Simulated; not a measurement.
# HfS3: a frozen normal mode, part 2 of 2

This session takes HfS3 and sets out to freeze in mode 21 at growing amplitude.

DFT PBE+D3(BJ), scalar-relativistic, plane waves, PAW. The steps go on from the part before.

### 10 x = 0.100 Å

input.yaml

```yaml
crystal:
  lattice:
    - [5.0547347434, 0.0, 0.0246176575]
    - [0.0, 3.5801242995, 0.0]
    - [-1.1436772745, 0.0, 8.8253586191]
  atoms:
    - { symbol: Hf, position: [0.2852824119, 0.75, 0.6564301499] }
    - { symbol: Hf, position: [0.7147175881, 0.25, 0.3435698501] }
    - { symbol: S, position: [0.8817193769, 0.75, 0.165360592] }
    - { symbol: S, position: [0.1182806231, 0.25, 0.834639408] }
    - { symbol: S, position: [0.2576501411, 0.25, 0.4453019234] }
    - { symbol: S, position: [0.7423498589, 0.75, 0.5546980766] }
    - { symbol: S, position: [0.5316974152, 0.25, 0.8290850122] }
    - { symbol: S, position: [0.4683025848, 0.75, 0.1709149878] }
basis:
  ecutwfc: 420
kpoints:
  mp_grid: { grid: [6, 8, 4] }
hamiltonian:
  xc: pbe
  dispersion: d3bj
scf:
  occupations: { method: gaussian, width: 0.05 }
output:
  forces: true
  stress: true
  eigenvalues: true
  write_density: true
  write_potential: true
  elf: true
  volumetric_format: npy
```

On the command line:

```sh
dft run input.yaml --threads 2 --pin off --max-ram 5120MiB --backend cpu --events-out ev --progress --plain --runs-dir out
```

Standard output:

```text
Warning: RAYON_NUM_THREADS=2 ignored (pool sized by the plan → 2); use --threads N
Engine: dft, x86_64-unknown-linux-gnu
Pseudopotentials: kind: paw
Pseudopotential: Hf, paw, valence charge 26, recommended cutoff 420 eV (normal), Hf.paw
Pseudopotential: S, paw, valence charge 6, recommended cutoff 420 eV (normal), S.paw
Functional definition: PBE
  parameter kappa = 0.804
  parameter beta = 0.06672455060314922
  exchange = pbe_x(kappa = kappa, mu = beta*pi^2/3)
  correlation = pbe_c(beta = beta)
Crystal: 8 atoms, lattice volume = 159.810 Å³
Basis set: ecut = 420 eV, 3087 PW (Γ), exchange–correlation on 72×48×120 points (8 copies of the dense FFT grid, shifted against one another)
Bands: 53, of which v1, the nominal top of the filled ones, is band 44 counted from 1 (43 counted from 0)
Symmetry: 4 space group operations
Space group: P21/m (ITA 11), of the structure as read, at distance tolerance 5.4e-5 Å
k-points: 70 of 192
Non-local potential: Hf, projectors of the file, l = 0: 3, l = 1: 2, l = 2: 2, l = 3: 3
Non-local potential: S, projectors of the file, l = 0: 2, l = 1: 2, l = 2: 2
PAW form: soft (Blöchl's): semilocal exchange-correlation on the pseudo side does not see the compensation charge
PAW one-centre angular grid: Hf, 590 points (default); XC on 64 Gauss nodes
PAW one-centre angular grid: S, 110 points (default); XC on 64 Gauss nodes
Initial density: superposition of atomic densities (neutral atoms: chi_scale 0, normalization atom), corrected by the library's trained network
Initial wavefunctions: pseudopotential atomic-orbital guess
Functional: x = pbe(κ = 0.804, μ = 0.2195149727645171), c = pbe(β = 0.06672455060314922)
SCF iter   1: F=—  HF=-36867.165435 eV  |F-HF|=—  |Δ(HF+E_count)|=         —  Δρ=3.56e-3  dr2=3.38e-2  ethr=1.77e-3  ⟨swp⟩=6.0  Hψ=13568  notcnv=0  defer=5
preconditioner: auto → Resta (q_TF=auto, 2.470 Å⁻¹)  ε∞=5.7  [insulator: Δε(μ)=1.083 eV  Ē_g=11.491 eV  σ=0.050 eV  W_gap=1.00  n_scr=40 (ndim 8)  ℏωp=24.9 eV  f_vac=0.027  D(μ)=0.00/eV (n_scr^D=0)  ε∞_Penn≈5.7]
SCF iter   2: F=—  HF=-36867.163283 eV  |F-HF|=—  |Δ(HF+E_count)|=   2.15e-3  Δρ=1.93e-3  dr2=6.80e-3  ethr=3.84e-5  ⟨swp⟩=2.1  Hψ=6894  notcnv=0  defer=222
SCF iter   3: F=—  HF=-36867.165278 eV  |F-HF|=—  |Δ(HF+E_count)|=   2.00e-3  Δρ=4.70e-4  dr2=4.45e-4  ethr=7.72e-6  ⟨swp⟩=2.0  Hψ=4660  notcnv=0  defer=222
SCF iter   4: F=—  HF=-36867.165475 eV  |F-HF|=—  |Δ(HF+E_count)|=   1.97e-4  Δρ=1.73e-4  dr2=5.92e-5  ethr=5.06e-7  ⟨swp⟩=2.1  Hψ=6548  notcnv=0  defer=222
SCF iter   5: F=—  HF=-36867.165445 eV  |F-HF|=—  |Δ(HF+E_count)|=   3.08e-5  Δρ=8.40e-5  dr2=1.49e-5  ethr=6.72e-8  ⟨swp⟩=2.0  Hψ=6566  notcnv=0  defer=222
SCF iter   6: F=—  HF=-36867.165648 eV  |F-HF|=—  |Δ(HF+E_count)|=   2.03e-4  Δρ=3.11e-5  dr2=1.98e-6  ethr=1.69e-8  ⟨swp⟩=2.0  Hψ=5866  notcnv=0  defer=222
SCF iter   7: F=—  HF=-36867.165650 eV  |F-HF|=—  |Δ(HF+E_count)|=   2.14e-6  Δρ=8.65e-6  dr2=2.34e-7  ethr=2.25e-9  ⟨swp⟩=2.0  Hψ=5199  notcnv=0  defer=222
SCF iter   8: F=-36867.165650 eV  HF=-36867.165650 eV  |F-HF|=1.44e-8  |Δ(HF+E_count)|=   1.60e-7  Δρ=2.64e-6  dr2=1.54e-8  ethr=1.14e-10  ⟨swp⟩=14.1  Hψ=26128  notcnv=0
SCF 1 converged in 8 iterations: F = -36867.165650 eV  dr2 = 1.54e-8
SCF converged after 8 iterations
Free energy (F): -36867.165650 eV
Harris-Foulkes:  -36867.165650 eV  (|F-HF|=1.44e-8)
Internal energy: -36867.165650 eV  (E = F + TS)
E sigma→0 (E₀):  -36867.165650 eV
Fermi energy:    10.121770 eV
--- Per-component energies (eV) ---
  E_band       = -335.572259
  E_kinetic    = 1487.967043
  E_local      = -17276.532146  (includes V_loc(G=0)·N_el)
  E_nonlocal   = -2316.231468
  E_hartree    = 8003.101882
  E_xc         = -1184.148758
  E_vxc        = -1059.145933  (∫ρ·V_xc dr)
  E_paw        = -17454.698234  (= ΣΔE_a)
  E_vpaw       = 2822.164085  (= ΣTr[D̂ρ^β])
  E_aug_tail   = 0.000007  (compensation charges beyond the density's cutoff)
  E_ewald      = -8123.796124
  E_disp       = -2.827851  (pairwise vdW)
  E_smearing   = -0.000000  (= −TS)
  E_closure    = -0.000000  (closes the sum)
  Σ components = -36867.165650   (vs F -36867.165650, Δ=0.00e0)
--- Forces (eV/Å), atoms counted from 1 ---
  atom   1  Hf    -0.55866006     0.00000000     0.00231357
  atom   2  Hf     0.55866006    -0.00000000    -0.00231357
  atom   3  S     -0.01938893     0.00000000     0.07441955
  atom   4  S      0.01938893    -0.00000000    -0.07441955
  atom   5  S     -1.35057283     0.00000000     0.06519854
  atom   6  S      1.35057283    -0.00000000    -0.06519854
  atom   7  S      0.02338116     0.00000000     0.09905591
  atom   8  S     -0.02338116    -0.00000000    -0.09905591
  max |Σ_I F_I| component: 1.39e-17 eV/Å
--- Stress (GPa, compression-positive) ---
        0.752946      -0.000000       0.014952
       -0.000000       0.084452       0.000000
        0.014953       0.000000       0.045402
  P = ⅓ Tr σ = 0.2943 GPa (2.943 kbar)
--- Band table (eV; the first three rows and the last of 70) ---
  k-point 0: bands = ["-52.1271", "-52.1262", "-20.9088", "-20.8786", "-20.7875", "-20.7796", "-20.7314", "-20.7100", "-5.6741", "-5.2987", "-3.3287", "-2.2735", "-2.1152", "-2.1130", "-2.1048", "-2.0926", "-2.0815", "-2.0786", "-2.0720", "-2.0712", "-2.0685", "-2.0646", "-2.0587", "-2.0409", "-2.0397", "-1.6980", "-0.5997", "-0.5553", "3.4871", "3.8866", "4.6143", "4.8657", "5.0266", "6.0163", "6.2387", "6.9808", "7.3608", "8.2985", "8.9656", "9.0921", "9.1039", "9.2036", "9.3735", "9.5131", "10.6751", "11.3465", "13.3330", "13.4141", "13.6699", "13.9447", "14.0418", "14.2018", "14.3049"]
  k-point 1: bands = ["-52.1271", "-52.1262", "-20.9088", "-20.8786", "-20.7875", "-20.7796", "-20.7314", "-20.7100", "-5.6303", "-5.3574", "-3.3082", "-2.2741", "-2.1152", "-2.1130", "-2.1060", "-2.0886", "-2.0816", "-2.0784", "-2.0719", "-2.0714", "-2.0685", "-2.0646", "-2.0586", "-2.0409", "-2.0397", "-1.6978", "-0.6015", "-0.5530", "3.5342", "3.8960", "4.1237", "4.8962", "5.5641", "6.0286", "6.2117", "7.0289", "7.3964", "8.1746", "8.8004", "9.1125", "9.1162", "9.1966", "9.3705", "9.4727", "10.6564", "11.3767", "13.3526", "13.3975", "13.7411", "13.8535", "13.9422", "14.2166", "14.2630"]
  k-point 2: bands = ["-52.1271", "-52.1262", "-20.9087", "-20.8787", "-20.7875", "-20.7796", "-20.7314", "-20.7100", "-5.5498", "-5.4522", "-3.2881", "-2.2747", "-2.1151", "-2.1130", "-2.1068", "-2.0851", "-2.0818", "-2.0780", "-2.0718", "-2.0716", "-2.0685", "-2.0646", "-2.0584", "-2.0409", "-2.0397", "-1.6976", "-0.6032", "-0.5508", "3.6864", "3.7538", "3.9062", "4.8957", "5.9128", "6.0448", "6.1815", "7.1841", "7.4322", "7.8741", "8.7173", "9.1232", "9.1321", "9.1877", "9.3572", "9.4316", "10.6583", "11.3851", "13.3722", "13.3862", "13.7741", "13.8586", "13.8645", "14.1608", "14.2439"]
  k-point 69: bands = ["-52.1224", "-52.1224", "-20.9553", "-20.9553", "-20.8605", "-20.8605", "-20.7080", "-20.7080", "-4.8496", "-4.8496", "-2.3669", "-2.3669", "-2.1355", "-2.1355", "-2.1097", "-2.1097", "-2.0924", "-2.0924", "-2.0730", "-2.0730", "-2.0595", "-2.0595", "-2.0477", "-2.0477", "-1.8848", "-1.8848", "-1.2494", "-1.2494", "3.9307", "3.9307", "5.5049", "5.5049", "6.0972", "6.0972", "6.2895", "6.2895", "6.7318", "6.7318", "7.4677", "7.4677", "7.9110", "7.9110", "8.4441", "8.4441", "11.0725", "11.0725", "13.1667", "13.1667", "13.5934", "13.5934", "14.1646", "14.1646", "14.7476"]
```

Wall time 21 s (2 threads of Intel Xeon Platinum 8375C at 2.90GHz (Ice Lake), shared host); peak memory 0.73 GiB.

Density in a lattice plane of the grid's cell (edges 5.05 and 8.90 Å, at 0.250 of the third edge), which holds Hf and S.

Values in e/Å³, 12 rows by 6 columns:
```
 0.49  0.94  0.37  0.79  0.55  0.08
 0.98  0.50  0.89  0.33  0.90  0.14
 0.62  0.87  0.47  1.08  0.37  0.08
 0.10  0.16  0.15  0.17  0.06  0.04
 0.06  0.22  0.32  0.09  0.07  0.07
 0.15  0.93  1.07  0.24  0.14  0.12
 0.31  1.12  1.12  0.39  3.96  2.07
 0.18  0.42  0.38  0.43 25.42  7.14
 0.08  0.05  0.06  0.18  1.95  0.47
 0.05  0.02  0.05  0.10  0.08  0.10
 0.03  0.01  0.03  0.04  0.03  0.04
 0.05  0.09  0.05  0.07  0.06  0.02
```
Columns run along the first of these edges and rows up along the second, over one cell in 6 and 12 even steps from the bottom left corner. Atoms in the plane (fractional): Hf at (0.71, 0.34), S at (0.12, 0.83), S at (0.26, 0.45), S at (0.53, 0.83).

ELF in the same plane.

Values, 12 rows by 6 columns:
```
0.91 0.89 0.54 0.86 0.92 0.10
0.73 0.08 0.73 0.03 0.79 0.14
0.83 0.79 0.47 0.84 0.68 0.08
0.27 0.27 0.16 0.41 0.06 0.02
0.04 0.48 0.67 0.10 0.06 0.07
0.28 0.73 0.68 0.44 0.08 0.08
0.59 0.69 0.67 0.44 0.65 0.52
0.21 0.82 0.79 0.14 0.82 0.77
0.07 0.08 0.07 0.08 0.48 0.18
0.06 0.01 0.05 0.12 0.04 0.11
0.02 0.01 0.02 0.03 0.02 0.04
0.17 0.56 0.07 0.20 0.26 0.02
```
Columns run along the first of these edges and rows up along the second, over one cell in 6 and 12 even steps from the bottom left corner. Atoms in the plane (fractional): Hf at (0.71, 0.34), S at (0.12, 0.83), S at (0.26, 0.45), S at (0.53, 0.83).

Both are smooth fields of the valence electrons: close to the nuclei they are not physical.

Outside the cores ELF peaks at 0.95 beside S, off the lines to its neighbours, 0.9 Å from S; 0.91 in the shell around S, 0.9 Å from S; 0.75 on the S–S line, 1.0 Å from S.

### 11 x = -0.050 Å

input.yaml

```yaml
crystal:
  lattice:
    - [5.0547347434, 0.0, 0.0246176575]
    - [0.0, 3.5801242995, 0.0]
    - [-1.1436772745, 0.0, 8.8253586191]
  atoms:
    - { symbol: Hf, position: [0.2831174198, 0.75, 0.6564081089] }
    - { symbol: Hf, position: [0.7168825802, 0.25, 0.3435918911] }
    - { symbol: S, position: [0.8814619826, 0.75, 0.1663225958] }
    - { symbol: S, position: [0.1185380174, 0.25, 0.8336774042] }
    - { symbol: S, position: [0.227991007, 0.25, 0.4453726661] }
    - { symbol: S, position: [0.772008993, 0.75, 0.5546273339] }
    - { symbol: S, position: [0.5323896516, 0.25, 0.8302906725] }
    - { symbol: S, position: [0.4676103484, 0.75, 0.1697093275] }
basis:
  ecutwfc: 420
kpoints:
  mp_grid: { grid: [6, 8, 4] }
hamiltonian:
  xc: pbe
  dispersion: d3bj
scf:
  occupations: { method: gaussian, width: 0.05 }
output:
  forces: true
  stress: true
  eigenvalues: true
```

On the command line:

```sh
dft run input.yaml --threads 2 --pin off --max-ram 5120MiB --backend cpu --events-out ev --progress --plain --runs-dir out
```

Standard output, cut to the lines that bear on the results:

```text
[...]
SCF converged after 8 iterations
Free energy (F): -36867.270473 eV
[...]
E sigma→0 (E₀):  -36867.270473 eV
Fermi energy:    10.087366 eV
[...]
--- Forces (eV/Å), atoms counted from 1 ---
  atom   1  Hf     0.26979436     0.00000000     0.00807372
  atom   2  Hf    -0.26979436    -0.00000000    -0.00807372
  atom   3  S      0.01154156    -0.00000000    -0.03780176
  atom   4  S     -0.01154156     0.00000000     0.03780176
  atom   5  S      0.66347366     0.00000000     0.02032664
  atom   6  S     -0.66347366     0.00000000    -0.02032664
  atom   7  S     -0.00727439    -0.00000000    -0.04571263
  atom   8  S      0.00727439     0.00000000     0.04571263
[...]
--- Stress (GPa, compression-positive) ---
        0.216026      -0.000000      -0.012289
       -0.000000       0.003393      -0.000000
       -0.012289      -0.000000      -0.027770
  P = ⅓ Tr σ = 0.0639 GPa (0.639 kbar)
--- Band table (eV; the first three rows and the last of 70) ---
[...]
```

Run time: 15 s. Hardware: 2 threads of Intel Xeon Platinum 8375C at 2.90GHz (Ice Lake), shared host; peak memory 0.74 GiB.

### 12 Point x = 0.175 Å

input.yaml

```yaml
crystal:
  lattice:
    - [5.0547347434, 0.0, 0.0246176575]
    - [0.0, 3.5801242995, 0.0]
    - [-1.1436772745, 0.0, 8.8253586191]
  atoms:
    - { symbol: Hf, position: [0.2863649079, 0.75, 0.6564411705] }
    - { symbol: Hf, position: [0.7136350921, 0.25, 0.3435588295] }
    - { symbol: S, position: [0.881848074, 0.75, 0.1648795901] }
    - { symbol: S, position: [0.118151926, 0.25, 0.8351204099] }
    - { symbol: S, position: [0.2724797082, 0.25, 0.445266552] }
    - { symbol: S, position: [0.7275202918, 0.75, 0.554733448] }
    - { symbol: S, position: [0.531351297, 0.25, 0.8284821821] }
    - { symbol: S, position: [0.468648703, 0.75, 0.1715178179] }
basis:
  ecutwfc: 420
kpoints:
  mp_grid: { grid: [6, 8, 4] }
hamiltonian:
  xc: pbe
  dispersion: d3bj
scf:
  occupations: { method: gaussian, width: 0.05 }
output:
  forces: true
  stress: true
  eigenvalues: true
  write_density: true
  write_potential: true
  elf: true
  volumetric_format: npy
```

On the command line:

```sh
dft run input.yaml --threads 2 --pin off --max-ram 5120MiB --backend cpu --events-out ev --progress --plain --runs-dir out
```

Standard output, cut to the lines that bear on the results:

```text
Warning: RAYON_NUM_THREADS=2 ignored (pool sized by the plan → 2); use --threads N
[...]
[... 4 set-up lines as earlier in the session ...]
[...]
Crystal: 8 atoms, lattice volume = 159.810 Å³
Basis set: ecut = 420 eV, 3087 PW (Γ), exchange–correlation on 72×48×120 points (8 copies of the dense FFT grid, shifted against one another)
Bands: 53, of which v1, the nominal top of the filled ones, is band 44 counted from 1 (43 counted from 0)
[... 2 set-up lines as earlier in the session ...]
k-points: 70 of 192
[...]
SCF iter   1: F=—  HF=-36866.870724 eV  |F-HF|=—  |Δ(HF+E_count)|=         —  Δρ=3.59e-3  dr2=3.49e-2  ethr=1.77e-3  ⟨swp⟩=6.0  Hψ=13562  notcnv=0  defer=4
[...]
SCF iter   8: F=-36866.870612 eV  HF=-36866.870612 eV  |F-HF|=1.57e-8  |Δ(HF+E_count)|=   2.14e-7  Δρ=2.68e-6  dr2=1.69e-8  ethr=1.14e-10  ⟨swp⟩=14.3  Hψ=26490  notcnv=0
[...]
SCF converged after 8 iterations
Free energy (F): -36866.870612 eV
[...]
E sigma→0 (E₀):  -36866.870612 eV
Fermi energy:    10.156705 eV
[...]
--- Forces (eV/Å), atoms counted from 1 ---
  atom   1  Hf    -1.05566017     0.00000000     0.03536344
  atom   2  Hf     1.05566017    -0.00000000    -0.03536344
  atom   3  S     -0.03335292     0.00000000     0.13158611
  atom   4  S      0.03335292    -0.00000000    -0.13158611
  atom   5  S     -2.45314833     0.00000000     0.19374756
  atom   6  S      2.45314833    -0.00000000    -0.19374756
  atom   7  S      0.04541620     0.00000000     0.18105850
  atom   8  S     -0.04541620    -0.00000000    -0.18105850
[...]
--- Stress (GPa, compression-positive) ---
        2.396687      -0.000000      -0.069933
       -0.000000       0.277647       0.000000
       -0.069932       0.000000       0.124985
  P = ⅓ Tr σ = 0.9331 GPa (9.331 kbar)
--- Band table (eV; the first three rows and the last of 70) ---
[...]
```

Wall time 23 s (2 threads of Intel Xeon Platinum 8375C at 2.90GHz (Ice Lake), shared host); peak memory 0.72 GiB.

Density in a lattice plane of the grid's cell (edges 5.05 and 8.90 Å, at 0.250 of the third edge), which holds Hf and S.

Ten even steps from ' ' (0.01 e/Å³) to '@' (31.20 e/Å³):
```
                            
                            
                            
                            
                            
                            
                            
                            
                            
                            
                            
                  ..--::    
                ..++@@**..  
                  --++::    
                            
                            
                            
                            
                            
                            
```
Columns run along the first of these edges and rows up along the second, over one cell in 14 and 20 even steps from the bottom left corner. Atoms in the plane (fractional): Hf at (0.71, 0.34), S at (0.12, 0.84), S at (0.27, 0.45), S at (0.53, 0.83).

ELF in the same plane.

Ten even steps from '0' (0.01) to '9' (0.94):
```
89985358997203
99887678999317
82047761388327
74256651377227
89874588984016
67742368741003
12211122100000
00245520000000
02688862001100
26776785100000
58820596112210
49965994378851
27999861688871
02565311688850
00000000245310
00000011000011
00000001000010
00000000000000
00000000000000
15641002331000
```
Columns run along the first of these edges and rows up along the second, over one cell in 14 and 20 even steps from the bottom left corner. Atoms in the plane (fractional): Hf at (0.71, 0.34), S at (0.12, 0.84), S at (0.27, 0.45), S at (0.53, 0.83).

Both are smooth fields of the valence electrons: close to the nuclei they are not physical.

The highest ELF values outside the cores: 0.95 beside S, off the lines to its neighbours, 0.9 Å from S; 0.91 in the shell around S, 0.9 Å from S; 0.90 on the S–Hf line, 0.9 Å from S.

### 13 The scan collected

The scan, with free energies counted from the undisturbed cell:

```csv
x (Å),ΔE (meV/cell),force along the mode (eV/Å),pressure (GPa),gap on the mesh (eV)
-0.200,570.8,5.928,1.2,1.03
-0.150,315.6,4.304,0.7,1.07
-0.100,138.5,2.800,0.3,1.05
-0.050,34.3,1.378,0.1,1.03
0.000,0.0,-0.003,0.0,1.03
0.050,34.6,-1.384,0.1,1.04
0.100,139.1,-2.806,0.3,1.07
0.150,316.6,-4.309,0.7,1.05
0.175,434.1,-5.102,0.9,1.02
0.200,572.0,-5.930,1.2,0.99
```

### 14 What came out

What follows sums up all 2 parts.

| quantity | value |
| --- | --- |
| harmonic wavenumber of the mode | 335 cm⁻¹ |
| the same from the force at an amplitude of 0.050 Å | 336 cm⁻¹ |

What this shows: The force at the smallest amplitude gives 336 cm⁻¹ against 335 cm⁻¹ from the phonon run, so the curve is close to a parabola there. The undisturbed cell stays the lowest of the sampled points. The gap on the mesh stays between 0.99 and 1.07 eV. These runs have no spin-orbit coupling; with Hf it would split and shift bands.
